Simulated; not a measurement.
# CH₅NSSi: reading failed and doubtful runs

Aim: try 3 inputs for CH₅NSSi as typed, read how each ends, and find what has to change.

Program: an electronic-structure code, Gaussian basis. Level of theory: the settings change from run to run. These are calculated values, not measurements.

## 1. The geometry

An earlier PBE0-D4 in a triple-zeta def2 set relaxation fixed the geometry.

SMILES `C=N[SiH2]S`, 9 atoms, charge 0, spin multiplicity 1.

Atoms are counted from 1 here; the program's logs count them from 0.

Bond lengths: C1–N2 1.258 Å, C1–H5 1.102 Å, C1–H6 1.096 Å, N2–Si3 1.739 Å, Si3–S4 2.128 Å, Si3–H7 1.481 Å, Si3–H8 1.491 Å, S4–H9 1.344 Å. Angles: N2–C1–H5 124.3°, N2–C1–H6 120.3°, H5–C1–H6 115.4°, C1–N2–Si3 124.2°, N2–Si3–S4 110.0°, N2–Si3–H7 106.5°, N2–Si3–H8 113.3°, S4–Si3–H7 111.5°, S4–Si3–H8 104.6°, H7–Si3–H8 110.9°, Si3–S4–H9 94.1°.

As a file:

```xyz
9
charge 0, multiplicity 1
C    -0.0171    1.3566   -1.1810
N     0.1160    0.9051   -0.0146
Si    0.3878   -0.7711    0.3606
S    -1.2561   -1.5452    1.4683
H     0.0276    0.7408   -2.0935
H    -0.1914    2.4267   -1.3429
H     1.6451   -0.8298    1.1418
H     0.4701   -1.6399   -0.8480
H    -1.0934   -0.6896    2.4923
```

## 2. Input 1

Input file in.yaml:

```yaml
crystal:
  periodic: [false, false, false]
  atoms:
    - {symbol: C, position_ang: [-0.017068, 1.356615, -1.180996]}
    - {symbol: N, position_ang: [0.115986, 0.905134, -0.014576]}
    - {symbol: Si, position_ang: [0.387756, -0.771057, 0.360649]}
    - {symbol: S, position_ang: [-1.256099, -1.545187, 1.468269]}
    - {symbol: H, position_ang: [0.027600, 0.740834, -2.093547]}
    - {symbol: H, position_ang: [-0.191409, 2.426665, -1.342893]}
    - {symbol: H, position_ang: [1.645054, -0.829840, 1.141812]}
    - {symbol: H, position_ang: [0.470099, -1.639913, -0.848031]}
    - {symbol: H, position_ang: [-1.093418, -0.689649, 2.492313]}
basis:
  gaussian: {orbitals: "6-31G*", final_grid: {core_spheres: 8, valence_spheres: 7, degree: 23}, nuclear_model: gaussian}
magnetization: {spin_polarized: true, initial_magnetization: 2}
hamiltonian: {xc: {name: HSE06}, dispersion: d3bj}
smearing: {width: 0.1}
output: {forces: true}
```

Run with:

```console
> dft run in.yaml --threads 2 --pin off --events-out ev --progress --plain --max-ram 4352MiB
```

Standard output:

```text
Error: YAML parse error: error: line 17 column 1: unknown field `smearing`, expected one of crystal, accuracy, basis, kpoints, hamiltonian, magnetization, projection, total_charge, correlation, batch, efield, external_charges, scf, relax, neb, saddle, md, ramp, phonons, dielectric, real_time, elastic, magnetic_configurations, gw, evaluate, workflow, output, checkpoint, execution
  --> <input>:17:1
   |
15 | magnetization: {spin_polarized: true, initial_magnetization: 2}
16 | hamiltonian: {xc: {name: HSE06}, dispersion: d3bj}
17 | smearing: {width: 0.1}
   | ^ unknown field `smearing`, expected one of crystal, accuracy, basis, kpoints, hamiltonian, magnetization, projection, total_charge, correlation, batch, efield, external_charges, scf, relax, neb, saddle, md, ramp, phonons, dielectric, real_time, elastic, magnetic_configurations, gw, evaluate, workflow, output, checkpoint, execution
18 | output: {forces: true}
   |
```

It took 0.05 s on 2 threads of Intel Xeon Platinum 8488C, shared host.

Diagnosis: The program refused the input. The input holds a key that doesn't belong there. It also asks for charge 0 and multiplicity 3, another species or state than the molecule above. Cure: remove the key, or spell it as the input reference has it, and set charge and spin to those of the species named.

## 3. Input 2

Input file in.yaml:

```yaml
crystal:
  periodic: [false, false, false]
  atoms:
    - {symbol: C, position_ang: [0.014503, 1.353858, -1.223185]}
    - {symbol: N, position_ang: [0.104914, 0.910058, -0.000672]}
    - {symbol: Si, position_ang: [0.402646, -0.719377, 0.360187]}
    - {symbol: S, position_ang: [-1.233274, -1.479927, 1.430380]}
    - {symbol: H, position_ang: [-0.068885, 0.728181, -2.150015]}
    - {symbol: H, position_ang: [-0.177184, 2.496008, -1.376768]}
    - {symbol: H, position_ang: [1.678657, -0.835558, 1.074158]}
    - {symbol: H, position_ang: [0.392240, -1.635772, -0.851399]}
    - {symbol: H, position_ang: [-1.109280, -0.679969, 2.507633]}
basis:
  gaussian: {orbitals: def2-TZVPD}
magnetization: {spin_polarized: true, initial_magnetization: 1}
hamiltonian: {xc: {name: CAM-B3LYP}}
accuracy: high
output: {forces: true}
```

The command is unchanged.

Standard output:

```text
Error: a molecule whose nuclei and cores have a total charge of 48 cannot have a net charge of 0 together with 1 unpaired electrons
```

It took 0.05 s on 2 threads of Intel Xeon Platinum 8488C, shared host.

**Diagnosis.** The program refused the input. The number of unpaired electrons doesn't fit the electron count. Its coordinates are also moved off the relaxed structure. Fix: make charge and initial_magnetization agree: an even electron count takes an even number of unpaired electrons.

## 4. Input 3

Input file in.yaml:

```yaml
crystal:
  periodic: [false, false, false]
  atoms:
    - {symbol: C, position_ang: [-0.017068, 1.356615, -1.180996]}
    - {symbol: N, position_ang: [0.115986, 0.905134, -0.014576]}
    - {symbol: Si, position_ang: [0.387756, -0.771057, 0.360649]}
    - {symbol: S, position_ang: [-1.256099, -1.545187, 1.468269]}
    - {symbol: H, position_ang: [0.027600, 0.740834, -2.093547]}
    - {symbol: H, position_ang: [-0.191409, 2.426665, -1.342893]}
    - {symbol: H, position_ang: [1.645054, -0.829840, 1.141812]}
    - {symbol: H, position_ang: [0.470099, -1.639913, -0.848031]}
    - {symbol: H, position_ang: [-1.093418, -0.689649, 2.492313]}
basis:
  gaussian: {orbitals: 6-31G, fitting: {mean_field: cc-pVTZ-jkfit}}
magnetization: {spin_polarized: true, initial_magnetization: 10}
hamiltonian: {xc: {name: B97M-V}}
accuracy: high
output: {forces: true}
```

The command is unchanged.

Standard output, cut to the lines that bear on the results:

```text
Functional definition: B97M-V
  name "B97M-V"
  cite "Mardirossian & Head-Gordon, J. Chem. Phys. 142, 074111 (2015) doi:10.1063/1.4907719"
  cite "Becke, J. Chem. Phys. 107, 8554 (1997) doi:10.1063/1.475007"
  cite "Vydrov & Van Voorhis, J. Chem. Phys. 133, 244103 (2010) doi:10.1063/1.3521275"
  # Of w^i u^j: cxij and so on, Table III.
[...]
  gx(w, u) = cx00 + cx01*u + cx02*u^2 + (cx10 + cx11*u)*w
  gss(w, u) = css00 + css02*u^2 + css10*w + (css32*w^3 + css42*w^4)*u^2
  gos(w, u) = cos00 + cos01*u + cos03*u^3 + cos10*w + cos32*w^3*u^2
[...]
      + integral(e_c_pw_mod_opposite_spin*gos(b97_w_opposite, b97_u_opposite)) + vv10(b, c)
550 factors; integrals over basis functions are off by at most 3.2e-3 eV
[...]
mean field -21277.70330664 eV, -781.9411739736 hartree, gradient 3.3e-8 eV, S^2 30.007461; 6 other end points of the search recorded, 0 dependent functions left out
[...]
Total energy: -21277.70331246 eV, -781.9411741876 hartree
Atom 0 at    -0.017068     1.356615    -1.180996 Å, force    -1.219670     6.821791   -10.837211 eV/Å
Atom 1 at     0.115986     0.905134    -0.014576 Å, force     0.202433     2.966239     8.439729 eV/Å
Atom 2 at     0.387756    -0.771057     0.360649 Å, force     5.433692     0.024699     3.592722 eV/Å
Atom 3 at    -1.256099    -1.545187     1.468269 Å, force    -8.231990    -8.707446    -1.802493 eV/Å
Atom 4 at     0.027600     0.740834    -2.093547 Å, force     0.017715    -0.313453     0.203741 eV/Å
Atom 5 at    -0.191409     2.426665    -1.342893 Å, force    -0.048488    -0.185939    -0.356243 eV/Å
Atom 6 at     1.645054    -0.829840     1.141812 Å, force     1.829874     0.085063     0.316590 eV/Å
Atom 7 at     0.470099    -1.639913    -0.848031 Å, force     1.415045    -6.009804    -7.166229 eV/Å
Atom 8 at    -1.093418    -0.689649     2.492313 Å, force     0.601389     5.318850     7.609394 eV/Å
Dipole moment:    -0.449439     0.439727    -0.458218 e Å
```

It took 33 s on 2 threads of Intel Xeon Platinum 8488C, shared host; peak memory 0.84 GiB.

Diagnosis: It ended without an error, which proves nothing about the input. The spin is set far too high for this molecule. It asks for 10 unpaired electrons; the ground state has 0. Its energy belongs to an excited spin state, not the ground state. To mend it, set initial_magnetization back to that of the ground state.

## 5. How the tries ended

```csv
input,level,ended,cause,time
1,HSE06/6-31G*,refused,the input holds a key that doesn't belong there,0.05 s
2,CAM-B3LYP/def2-TZVPD,refused,the number of unpaired electrons doesn't fit the electron count,0.05 s
3,B97M-V/6-31G,converged,the spin is set far too high for this molecule,33 s
```

2 refused, 1 converged. A refusal costs next to no computing time. The dangerous case is the input that converges on a wrong geometry, charge, spin, basis or grid: often only a look at the input shows it.
